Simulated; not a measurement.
# SnSe: inputs that go wrong

Aim: try 4 inputs for SnSe as typed, read how each ends, and find what has to change.

The runs use an electronic-structure code, Gaussian basis; the settings change from run to run.

## 1. The relaxed structure

An earlier PBE0-D4 in a triple-zeta def2 set relaxation fixed the geometry. Sn takes a core potential in def2 sets; no spin-orbit term is included.

2 atoms, charge 0, spin multiplicity 1.

Atoms are counted from 1 here; the program's logs count them from 0.

Bond lengths: Se1–Sn2 2.325 Å.

Coordinates:

| atom | x (Å) | y (Å) | z (Å) |
| --- | --- | --- | --- |
| Se1 | 0.0000 | 0.0000 | 0.0065 |
| Sn2 | 0.0000 | 0.0000 | 2.3319 |

## 2. Try 1

in.yaml reads:

```yaml
crystal:
  periodic: [false, false, false]
  atoms:
    - {symbol: Se, position_ang: [0.000000, 0.000000, 0.006481]}
    - {symbol: Sn, position_ang: [-0.000000, -0.000000, 2.331859]}
basis:
  gaussian: {orbitals: def2-SVP, fitting: {mean_field: cc-pVTZ-jkfit}}
hamiltonian: {xc: {name: SPW92}}
output: {forces: true}
```

Command:

```bash
$ dft run in.yaml --threads 4 --pin off --events-out ev --progress --plain --max-ram 10444MiB
```

Output:

```text
Functional definition: SPW92
  name "SPW92"
  cite "Dirac, Proc. Camb. Phil. Soc. 26, 376 (1930) doi:10.1017/S0305004100016108"
  cite "Slater, Phys. Rev. 81, 385 (1951) doi:10.1103/PhysRev.81.385"
  cite "Perdew & Wang, Phys. Rev. B 45, 13244 (1992) doi:10.1103/PhysRevB.45.13244"
  exchange = slater_x
  correlation = pw_c
Error: <dir> the basis set cc-pVTZ-JKFIT has no functions for Sn
```

Wall time 0.05 s (4 threads of Arm Neoverse V1, shared host).

**Diagnosis.** The program refused the input. The fitting set named has no entry for an element of this molecule. Cure: leave the fitting key out, or name a set that covers all elements and suits the basis.

## 3. Try 2

in.yaml reads:

```yaml
crystal:
  periodic: [false, false, false]
  atoms:
    - {symbol: Se, position_ang: [0.000000, 0.000000, 0.006481]}
    - {symbol: Xx, position_ang: [-0.000000, -0.000000, 2.331859]}
basis:
  gaussian: {orbitals: def2-mTZVP, final_grid: {core_spheres: 20, valence_spheres: 16, degree: 47}}
hamiltonian: {xc: {name: BHLYP}, dispersion: d3bjatm}
accuracy: high
output: {forces: true}
```

Same command.

Output:

```text
Error: YAML parse error: error: line 5 column 16: `Xx` is not an element symbol (H … Og, case-exact)
 --> <input>:5:16
  |
3 |   atoms:
4 |     - {symbol: Se, position_ang: [0.000000, 0.000000, 0.006481]}
5 |     - {symbol: Xx, position_ang: [-0.000000, -0.000000, 2.331859]}
  |                ^ `Xx` is not an element symbol (H … Og, case-exact)
6 | basis:
7 |   gaussian: {orbitals: def2-mTZVP, final_grid: {core_spheres: 20, valence_sphere…
  |
```

It took 0.05 s on 4 threads of Arm Neoverse V1, shared host.

What is wrong: The program refused the input. An element symbol is wrong. Cure: correct the symbol.

## 4. Try 3

in.yaml reads:

```yaml
crystal:
  periodic: [false, false, false]
  atoms:
    - {symbol: Se, position_ang: [0.000000, 0.000000, 0.006481]}
    - {symbol: Sn, position_ang: [-0.000000, -0.000000, 2.331859]}
basis:
  gaussian: {orbitals: def2-TZVP, nuclear_model: gaussian}
magnetization: {spin_polarized: true, initial_magnetization: 4}
hamiltonian: {xc: {name: HF}}
correlation: {method: mp2}
scf: {lower_state_search: full}
output: {forces: true}
```

Launched as before.

Output, cut to the lines that bear on the results:

```text
Functional definition: HF
  name "HF"
  cite "Fock, Z. Phys. 61, 126 (1930) doi:10.1007/BF01340294"
  parent pbe
[...]
808 factors; integrals over basis functions are off by at most 8.9e-4 eV
[...]
mean field -71106.52224822 eV, -2613.1164948903 hartree, gradient 3.6e-6 eV, S^2 6.018084; 11 other end points of the search recorded, 0 dependent functions left out
13 core orbitals not correlated: weight in the atoms' cores, before any rotation towards them, 1.000 or more for the frozen orbitals, at most 0.000 for the correlated occupied ones
reference -71106.52224822 eV, -2613.1164948903 hartree; 17, 13 occupied and 68, 72 virtual orbitals, 808 factors
second order -13.42373039 eV of doubles, -0.00000000 eV of singles
[...]
Total energy: -71119.94597861 eV, -2613.6098078832 hartree
Atom 0 at     0.000000     0.000000     0.006481 Å, force     0.000000     0.000000    -4.141433 eV/Å
Atom 1 at    -0.000000    -0.000000     2.331859 Å, force    -0.000000     0.000000     4.141433 eV/Å
Dipole moment:     0.000000     0.000000    -0.153623 e Å
```

Wall time 5.5 s (4 threads of Arm Neoverse V1, shared host); peak memory 0.25 GiB.

Diagnosis: The run converged, but a converged run isn't a right one. The spin is set far too high for this molecule. It asks for 4 unpaired electrons; the ground state has 0. Its energy belongs to an excited spin state, not the ground state. Cure: set initial_magnetization back to that of the ground state.

## 5. Try 4

in.yaml reads:

```yaml
crystal:
  periodic: [false, false, false]
  atoms:
    - {symbol: Se, position_ang: [0.000000, 0.000000, 0.014258]}
    - {symbol: Sn, position_ang: [-0.000000, -0.000000, 5.130090]}
basis:
  gaussian: {orbitals: def2-SVP}
hamiltonian: {xc: {name: revPBE0}}
```

Same command.

Output, cut to the lines that bear on the results:

```text
Functional definition: revPBE0
  name "revPBE0"
  cite "Zhang & Yang, Phys. Rev. Lett. 80, 890 (1998) doi:10.1103/PhysRevLett.80.890"
  cite "Adamo & Barone, J. Chem. Phys. 110, 6158 (1999) doi:10.1063/1.478522"
  cite "Perdew, Burke & Ernzerhof, Phys. Rev. Lett. 77, 3865 (1996) doi:10.1103/PhysRevLett.77.3865"
[...]
649 factors; integrals over basis functions are off by at most 1.7e-4 eV
[...]
mean field -71164.57030928 eV, -2615.2497217877 hartree, gradient 6.3e-6 eV, S^2 0.000000; 10 other end points of the search recorded, 0 dependent functions left out
reference -71164.57033655 eV, -2615.2497227901 hartree; 28, 28 occupied and 30, 30 virtual orbitals, 649 factors
Total energy: -71164.57033655 eV, -2615.2497227901 hartree
```

It took 2.7 s on 4 threads of Arm Neoverse V1, shared host.

Diagnosis: The run converged, but a converged run isn't a right one. The geometry is stretched to more than twice its size. The shortest distance is 5.12 Å (Se1–Sn2), against 2.33 Å in the relaxed molecule. Its energy is no property of the relaxed molecule. To mend it, use the relaxed coordinates.

## 6. Summary

| try | level | ended | cause | time |
| --- | --- | --- | --- | --- |
| 1 | SPW92/def2-SVP | refused | the fitting set named has no entry for an element of this molecule | 0.05 s |
| 2 | BHLYP/def2-mTZVP | refused | an element symbol is wrong | 0.05 s |
| 3 | MP2/def2-TZVP | converged | the spin is set far too high for this molecule | 5.5 s |
| 4 | revPBE0/def2-SVP | converged | the geometry is stretched to more than twice its size | 2.7 s |

In words: 2 refused, 2 converged. A refusal costs next to no computing time. The dangerous case is the input that converges on a wrong geometry, charge, spin, basis or grid: often only a look at the input shows it.
